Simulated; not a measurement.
# CH₈AlCl₂NSi: single points with varied inputs

Aim: run CH₈AlCl₂NSi under a spread of inputs, and see what each costs and gives.

Computed with an electronic-structure code, Gaussian basis. Level: the settings change from run to run.

## Step 1: The relaxed structure

The geometry comes from an earlier relaxation with PBE0-D4 in a triple-zeta def2 set; it is a stationary point, not always the lowest conformer.

SMILES `[CH3][Al-]([Cl])([Cl])[NH2+][SiH3]`, 14 atoms, charge 0, spin multiplicity 1.

Atoms are counted from 1 here; the program's logs count them from 0.

Bond lengths: C1–Al2 1.946 Å, C1–H7 1.094 Å, C1–H8 1.094 Å, C1–H9 1.094 Å, Al2–Cl3 2.139 Å, Al2–Cl4 2.137 Å, Al2–N5 2.032 Å, N5–Si6 1.794 Å, N5–H10 1.018 Å, N5–H11 1.019 Å, Si6–H12 1.476 Å, Si6–H13 1.483 Å, Si6–H14 1.477 Å. Angles: Al2–C1–H7 113.0°, Al2–C1–H8 109.4°, Al2–C1–H9 112.4°, H7–C1–H8 106.7°, H7–C1–H9 108.2°, H8–C1–H9 106.8°, C1–Al2–Cl3 117.3°, C1–Al2–Cl4 117.1°, C1–Al2–N5 107.9°, Cl3–Al2–Cl4 114.2°, Cl3–Al2–N5 97.5°, Cl4–Al2–N5 98.4°, Al2–N5–Si6 115.7°, Al2–N5–H10 106.3°, Al2–N5–H11 102.9°, Si6–N5–H10 112.6°, Si6–N5–H11 111.9°, H10–N5–H11 106.5° and more.

## Step 2: CAM-B3LYP/def2-TZVP

Set apart from the defaults: D4 dispersion, relativity set to none.

Input file in.yaml:

```yaml
crystal:
  periodic: [false, false, false]
  atoms:
    - {symbol: C, position_ang: [0.430461, 1.334282, -1.367538]}
    - {symbol: Al, position_ang: [-0.436033, -0.404562, -1.255275]}
    - {symbol: Cl, position_ang: [0.735535, -2.118912, -1.769165]}
    - {symbol: Cl, position_ang: [-2.476864, -0.518247, -1.879629]}
    - {symbol: N, position_ang: [-0.702609, -0.844886, 0.710637]}
    - {symbol: Si, position_ang: [0.518297, -0.162466, 1.834859]}
    - {symbol: H, position_ang: [1.427053, 1.345751, -0.915714]}
    - {symbol: H, position_ang: [0.559497, 1.608925, -2.419076]}
    - {symbol: H, position_ang: [-0.163776, 2.127240, -0.903449]}
    - {symbol: H, position_ang: [-1.651678, -0.558267, 0.941815]}
    - {symbol: H, position_ang: [-0.697969, -1.863732, 0.718172]}
    - {symbol: H, position_ang: [1.843599, -0.470782, 1.263122]}
    - {symbol: H, position_ang: [0.353199, -0.791775, 3.167071]}
    - {symbol: H, position_ang: [0.248589, 1.288132, 1.902969]}
basis:
  gaussian: {orbitals: def2-TZVP}
hamiltonian: {xc: {name: CAM-B3LYP}, dispersion: d4, pseudopotentials: {relativity: none}}
output: {forces: true}
```

Started as:

```console
dft run in.yaml --threads 4 --pin off --events-out ev --progress --plain --max-ram 11315MiB
```

Log, shortened:

```text
Functional definition: CAM-B3LYP
  name "CAM-B3LYP"
  cite "Yanai, Tew & Handy, Chem. Phys. Lett. 393, 51 (2004) doi:10.1016/j.cplett.2004.06.011"
  cite "Iikura, Tsuneda, Yanai & Hirao, J. Chem. Phys. 115, 3540 (2001) doi:10.1063/1.1383587"
  cite "Becke, Phys. Rev. A 38, 3098 (1988) doi:10.1103/PhysRevA.38.3098"
  cite "Lee, Yang & Parr, Phys. Rev. B 37, 785 (1988) doi:10.1103/PhysRevB.37.785"
  cite "Vosko, Wilk & Nusair, Can. J. Phys. 58, 1200 (1980) doi:10.1139/p80-159"
[...]
  # Exact exchange under (alpha + beta erf(omega r))/r, Becke's under what is left of 1/r.
[...]
1733 factors; their error is unknown
470 factors; integrals over basis functions are off by at most 1.7e-5 eV
[...]
mean field -42185.29715841 eV, -1550.2810763501 hartree, gradient 3.1e-5 eV, S^2 0.000000; 0 other end points of the search recorded, 0 dependent functions left out
[...]
reference -42185.29732386 eV, -1550.2810824304 hartree; 41, 41 occupied and 217, 217 virtual orbitals, 1733 factors
Total energy: -42185.67707609 eV, -1550.2950380673 hartree
Atom 0 at     0.430461     1.334282    -1.367538 Å, force    -0.009269    -0.024155    -0.024478 eV/Å
Atom 1 at    -0.436033    -0.404562    -1.255275 Å, force    -0.002960     0.027773     0.011952 eV/Å
Atom 2 at     0.735535    -2.118912    -1.769165 Å, force    -0.011108     0.024239    -0.003829 eV/Å
Atom 3 at    -2.476864    -0.518247    -1.879629 Å, force     0.028405     0.006171    -0.000110 eV/Å
Atom 4 at    -0.702609    -0.844886     0.710637 Å, force     0.047487     0.026943     0.016249 eV/Å
Atom 5 at     0.518297    -0.162466     1.834859 Å, force     0.067168     0.032398     0.078281 eV/Å
Atom 6 at     1.427053     1.345751    -0.915714 Å, force    -0.066968     0.004484    -0.030103 eV/Å
Atom 7 at     0.559497     1.608925    -2.419076 Å, force    -0.005700    -0.009599     0.071810 eV/Å
Atom 8 at    -0.163776     2.127240    -0.903449 Å, force     0.041702    -0.047658    -0.028609 eV/Å
Atom 9 at    -1.651678    -0.558267     0.941815 Å, force     0.011533    -0.003512    -0.010602 eV/Å
Atom 10 at    -0.697969    -1.863732     0.718172 Å, force    -0.005270     0.015081    -0.006559 eV/Å
Atom 11 at     1.843599    -0.470782     1.263122 Å, force    -0.131833     0.032531     0.061581 eV/Å
Atom 12 at     0.353199    -0.791775     3.167071 Å, force     0.010625     0.056088    -0.129765 eV/Å
Atom 13 at     0.248589     1.288132     1.902969 Å, force     0.026185    -0.140782    -0.005819 eV/Å
Dipole moment:     0.091510     0.173190     1.231043 e Å
```

It took 6.5 s on 4 threads of Arm Neoverse V2, shared host; peak memory 1.2 GiB.

Largest force 0.149 eV/Å, dipole 5.99 D.

## Step 3: CCSD/def2-SVP

Set apart from the defaults: high accuracy.

in.yaml: that of step 2 with these lines changed.

```diff
@@ -18,4 +18,5 @@
 basis:
-  gaussian: {orbitals: def2-TZVP}
-hamiltonian: {xc: {name: CAM-B3LYP}, dispersion: d4, pseudopotentials: {relativity: none}}
-output: {forces: true}
+  gaussian: {orbitals: def2-SVP}
+hamiltonian: {xc: {name: HF}}
+correlation: {method: ccsd}
+accuracy: high
```

The command is unchanged.

Log, shortened:

```text
Functional definition: HF
  name "HF"
  cite "Fock, Z. Phys. 61, 126 (1930) doi:10.1007/BF01340294"
  parent pbe
[...]
3188 factors; integrals over basis functions are off by at most 2.2e-8 eV
[...]
mean field -42083.02992015 eV, -1546.5228246635 hartree, gradient 2.8e-8 eV, S^2 0.000000; 0 other end points of the search recorded, 0 dependent functions left out
22 core orbitals not correlated: weight in the atoms' cores, before any rotation towards them, 1.000 or more for the frozen orbitals, at most 0.000 for the correlated occupied ones
reference -42083.02992015 eV, -1546.5228246635 hartree; 19, 19 occupied and 99, 99 virtual orbitals, 3188 factors
second order -20.52496611 eV of doubles, -0.00000000 eV of singles
cycle   1  -21.99790491 eV  change    -1.5e0 eV  update   9.0e-2
[...]
cycle  20  -22.59909129 eV  change    2.9e-9 eV  update   1.8e-9
Total energy: -42105.62901145 eV, -1547.3533259502 hartree
```

It took 20 s on 4 threads of Arm Neoverse V2, shared host; peak memory 1.7 GiB.

T1 0.009.

## Step 4: wB97X-V/aug-cc-pVDZ

Options: charge +1, multiplicity 2, relativity set to scalar.

in.yaml: that of step 3 with these lines changed.

```diff
@@ -18,5 +18,6 @@
 basis:
-  gaussian: {orbitals: def2-SVP}
-hamiltonian: {xc: {name: HF}}
-correlation: {method: ccsd}
-accuracy: high
+  gaussian: {orbitals: aug-cc-pVDZ}
+total_charge: 1
+magnetization: {spin_polarized: true, initial_magnetization: 1}
+hamiltonian: {xc: {name: wB97X-V}, pseudopotentials: {relativity: scalar}}
+output: {forces: true}
```

Launched as before.

Log, shortened:

```text
Functional definition: wB97X-V
  name "wB97X-V"
  cite "Mardirossian & Head-Gordon, Phys. Chem. Chem. Phys. 16, 9904 (2014) doi:10.1039/C3CP54374A"
  cite "Becke, J. Chem. Phys. 107, 8554 (1997) doi:10.1063/1.475007"
  cite "Vydrov & Van Voorhis, J. Chem. Phys. 133, 244103 (2010) doi:10.1063/1.3521275"
[...]
      + integral(e_c_pw_opposite_spin*poly(b97_u_opposite, cos0, cos1)) + vv10(b, c)
2219 factors; integrals over basis functions are off by at most 1.1e-3 eV
870 factors; integrals over basis functions are off by at most 1.1e-5 eV
[...]
mean field -42260.89662210 eV, -1553.0593053975 hartree, gradient 3.3e-6 eV, S^2 0.759455; 6 other end points of the search recorded, 0 dependent functions left out
[...]
reference -42260.89661794 eV, -1553.0593052448 hartree; 41, 40 occupied and 185, 186 virtual orbitals, 2219 factors
Total energy: -42260.89661794 eV, -1553.0593052448 hartree
[...]
Atom 4 at    -0.702609    -0.844886     0.710637 Å, force    -0.278815     0.287856    -1.078238 eV/Å
Atom 5 at     0.518297    -0.162466     1.834859 Å, force     0.794142     0.232891     1.367998 eV/Å
Atom 6 at     1.427053     1.345751    -0.915714 Å, force     0.166644    -0.906191     0.364496 eV/Å
Atom 7 at     0.559497     1.608925    -2.419076 Å, force    -0.308866    -0.602837    -0.527952 eV/Å
Atom 8 at    -0.163776     2.127240    -0.903449 Å, force    -0.813374    -0.410491     0.374916 eV/Å
Atom 9 at    -1.651678    -0.558267     0.941815 Å, force    -0.266331     0.007583     0.166932 eV/Å
Atom 10 at    -0.697969    -1.863732     0.718172 Å, force    -0.041887    -0.267141     0.019452 eV/Å
Atom 11 at     1.843599    -0.470782     1.263122 Å, force     0.113458    -0.032231    -0.239613 eV/Å
Atom 12 at     0.353199    -0.791775     3.167071 Å, force    -0.069455    -0.064538    -0.005511 eV/Å
Atom 13 at     0.248589     1.288132     1.902969 Å, force    -0.089325     0.179907    -0.169586 eV/Å
Dipole moment:     0.290726     0.808204     0.711307 e Å
```

Wall time 91 s (4 threads of Arm Neoverse V2, shared host); peak memory 1.9 GiB.

Largest force 3.984 eV/Å, ⟨S²⟩ 0.759.

## Step 5: B2GP-PLYP/def2-TZVPD

This run has the search for lower states set to light.

in.yaml: that of step 4 with these lines changed.

```diff
@@ -18,6 +18,4 @@
 basis:
-  gaussian: {orbitals: aug-cc-pVDZ}
-total_charge: 1
-magnetization: {spin_polarized: true, initial_magnetization: 1}
-hamiltonian: {xc: {name: wB97X-V}, pseudopotentials: {relativity: scalar}}
-output: {forces: true}
+  gaussian: {orbitals: def2-TZVPD}
+hamiltonian: {xc: {name: B2GP-PLYP}}
+scf: {lower_state_search: light}
```

Launched as before.

Log, shortened:

```text
Functional definition: B2GP-PLYP
  name "B2GP-PLYP"
  cite "Karton, Tarnopolsky, Lamère, Schatz & Martin, J. Phys. Chem. A 112, 12868 (2008) doi:10.1021/jp801805p"
  cite "Becke, Phys. Rev. A 38, 3098 (1988) doi:10.1103/PhysRevA.38.3098"
  cite "Lee, Yang & Parr, Phys. Rev. B 37, 785 (1988) doi:10.1103/PhysRevB.37.785"
[...]
2145 factors; integrals over basis functions are off by at most 1.1e-3 eV
[...]
mean field -42153.51616056 eV, -1549.1131462209 hartree, gradient 5.5e-6 eV, S^2 0.000000; 0 other end points of the search recorded, 0 dependent functions left out
22 core orbitals not correlated: weight in the atoms' cores, before any rotation towards them, 1.000 or more for the frozen orbitals, at most 0.000 for the correlated occupied ones
reference -42153.51633439 eV, -1549.1131526091 hartree; 19, 19 occupied and 283, 283 virtual orbitals, 2145 factors
second order -30.32508146 eV of doubles, -0.00000000 eV of singles
Total energy: -42164.43336371 eV, -1549.5143460370 hartree
```

It took 13 s on 4 threads of Arm Neoverse V2, shared host; peak memory 1.4 GiB.

## Step 6: wB97/pcseg-2

Set apart from the defaults: density fitting with cc-pVTZ-jkfit.

in.yaml: that of step 5 with these lines changed.

```diff
@@ -18,4 +18,3 @@
 basis:
-  gaussian: {orbitals: def2-TZVPD}
-hamiltonian: {xc: {name: B2GP-PLYP}}
-scf: {lower_state_search: light}
+  gaussian: {orbitals: pcseg-2, fitting: {mean_field: cc-pVTZ-jkfit}}
+hamiltonian: {xc: {name: wB97}}
```

The command is unchanged.

Log, shortened:

```text
Functional definition: wB97
  name "wB97"
  cite "Chai & Head-Gordon, J. Chem. Phys. 128, 084106 (2008) doi:10.1063/1.2834918"
  cite "Becke, J. Chem. Phys. 107, 8554 (1997) doi:10.1063/1.475007"
[...]
  # The coefficients of nought are those of the uniform gas.
[...]
      + integral(e_c_pw_opposite_spin*poly(b97_u_opposite, 1, cos1, cos2, cos3, cos4))
882 factors; integrals over basis functions are off by at most 9.4e-1 eV
882 factors; integrals over basis functions are off by at most 3.0e-5 eV
[...]
mean field -42185.45815308 eV, -1550.2869927953 hartree, gradient 9.0e-6 eV, S^2 0.000000; 0 other end points of the search recorded, 0 dependent functions left out
reference -42185.45813639 eV, -1550.2869921819 hartree; 41, 41 occupied and 267, 267 virtual orbitals, 882 factors
Total energy: -42185.45813639 eV, -1550.2869921819 hartree
```

Run time: 9 s. Hardware: 4 threads of Arm Neoverse V2, shared host; peak memory 1.1 GiB.

## Step 7: wPBEh/aug-cc-pVDZ

This run has high accuracy, the search for lower states set to light.

in.yaml: that of step 6 with these lines changed.

```diff
@@ -18,3 +18,6 @@
 basis:
-  gaussian: {orbitals: pcseg-2, fitting: {mean_field: cc-pVTZ-jkfit}}
-hamiltonian: {xc: {name: wB97}}
+  gaussian: {orbitals: aug-cc-pVDZ}
+hamiltonian: {xc: {name: wPBEh}}
+accuracy: high
+scf: {lower_state_search: light}
+output: {forces: true}
```

The command is unchanged.

Log, shortened:

```text
Functional definition: wPBEh
  name "wPBEh"
  cite "Heyd, Scuseria & Ernzerhof, J. Chem. Phys. 118, 8207 (2003) doi:10.1063/1.1564060"
  cite "Krukau, Vydrov, Izmaylov & Scuseria, J. Chem. Phys. 125, 224106 (2006) doi:10.1063/1.2404663"
  cite "Heyd & Scuseria, J. Chem. Phys. 120, 7274 (2004) doi:10.1063/1.1668634"
  cite "Ernzerhof & Perdew, J. Chem. Phys. 109, 3313 (1998) doi:10.1063/1.476928"
  cite "Perdew, Burke & Ernzerhof, Phys. Rev. Lett. 77, 3865 (1996) doi:10.1103/PhysRevLett.77.3865"
  parent pbe
[...]
4561 factors; integrals over basis functions are off by at most 3.7e-9 eV
223 factors; integrals over basis functions are off by at most 1.8e-9 eV
[...]
mean field -42167.78647245 eV, -1549.6375705102 hartree, gradient 8.3e-8 eV, S^2 0.000000; 0 other end points of the search recorded, 0 dependent functions left out
[...]
Atom 4 at    -0.702609    -0.844886     0.710637 Å, force    -0.319207    -0.169730    -0.252875 eV/Å
Atom 5 at     0.518297    -0.162466     1.834859 Å, force     0.338788     0.180994     0.329576 eV/Å
Atom 6 at     1.427053     1.345751    -0.915714 Å, force     0.194658    -0.005592     0.083572 eV/Å
Atom 7 at     0.559497     1.608925    -2.419076 Å, force     0.026322     0.062700    -0.201517 eV/Å
Atom 8 at    -0.163776     2.127240    -0.903449 Å, force    -0.122150     0.152120     0.088748 eV/Å
Atom 9 at    -1.651678    -0.558267     0.941815 Å, force    -0.138460    -0.005738     0.047693 eV/Å
Atom 10 at    -0.697969    -1.863732     0.718172 Å, force    -0.045665    -0.140637     0.019278 eV/Å
Atom 11 at     1.843599    -0.470782     1.263122 Å, force     0.185591    -0.045249    -0.083354 eV/Å
Atom 12 at     0.353199    -0.791775     3.167071 Å, force    -0.028645    -0.092515     0.185769 eV/Å
Atom 13 at     0.248589     1.288132     1.902969 Å, force    -0.042516     0.198471    -0.001774 eV/Å
Dipole moment:     0.112881     0.207168     1.211612 e Å
```

It took 24 s on 4 threads of Arm Neoverse V2, shared host; peak memory 2.1 GiB.

Largest force 0.506 eV/Å, dipole 5.93 D.

(Continued in part 2 of 2.)
